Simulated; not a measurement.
# Ionising americium step by step, Am⁴⁸⁺ to Am⁷¹⁺

The task here is to estimate one member of a computed series from the others.

The numbers are computed with a radial shooting solver on a logarithmic mesh, Libxc functionals (non-relativistic Kohn-Sham, LB94 model potential, spin-polarised, spherical densities, point nucleus; open shells are filled with parallel spins first), except any that are marked as measured or tabulated.

## Starting point

```
element             : americium (Z = 95)
charges             : 48 to 71
first configuration : [Kr] 4d10 4f1
last configuration  : [Ar] 3d6
```

Outer shells as boxes (Hund's rule):

Am⁴⁸⁺
```
[Kr] core
4d [↑↓][↑↓][↑↓][↑↓][↑↓]
4f [↑ ][  ][  ][  ][  ][  ][  ]
```

Am⁷¹⁺
```
[Ar] core
3d [↑↓][↑ ][↑ ][↑ ][↑ ]
```

LB94 adds a gradient term to the LDA potential that gives it a −1/r tail. It is a model potential with no energy functional, so Etot and Exc are not given.

The first run:

The run's settings:

```text
Z 95
configuration [Kr] 4d10 4f1
relativity non-relativistic
functional lda,pw
model_potential LB94
spin polarised
nucleus point
```

Steps of the session up to this table: Am⁴⁸⁺, [Kr] 4d10 4f1.

One table of the session follows, with a row left open; its other results are not shown here.

It belongs to the step «Am⁴⁸⁺, [Kr] 4d10 4f1». Sizes of the orbitals, from the radial functions (bohr):

| level | <r> | outermost maximum (interpolated) | 90 % within | nodes |
| --- | --- | --- | --- | --- |
| 4s up | 0.3267 | 0.321 | 0.461 | 3 |
| 4s down | 0.3268 | 0.321 | 0.461 | 3 |
| 4p up | 0.3225 | 0.315 | 0.459 | 2 |
| 4p down | 0.3226 | 0.315 | 0.459 | 2 |
| 4d up | 0.3102 | 0.299 | 0.451 | 1 |
| 4d down | ? | ? | ? | ? |
| 4f up | 0.2809 | 0.241 | 0.418 | 0 |
| 4f down | 0.2809 | 0.240 | 0.418 | 0 |

Estimate the missing values for 4d down.

**Answer.** <r>: 0.3103; outermost maximum (interpolated): 0.299; 90 % within: 0.452; nodes: 1. In the column «<r>» it lies between 4d up (0.3102) and 4p up (0.3225).

Limits of these values: Relativity is left out here, which matters for elements this heavy. Open shells are spherical and high-spin; term and fine-structure splittings are not resolved.

Run times: 24 timed runs behind this took 0.1 to 0.16 s of wall time each (median 0.14 s), on one thread (processor not recorded).
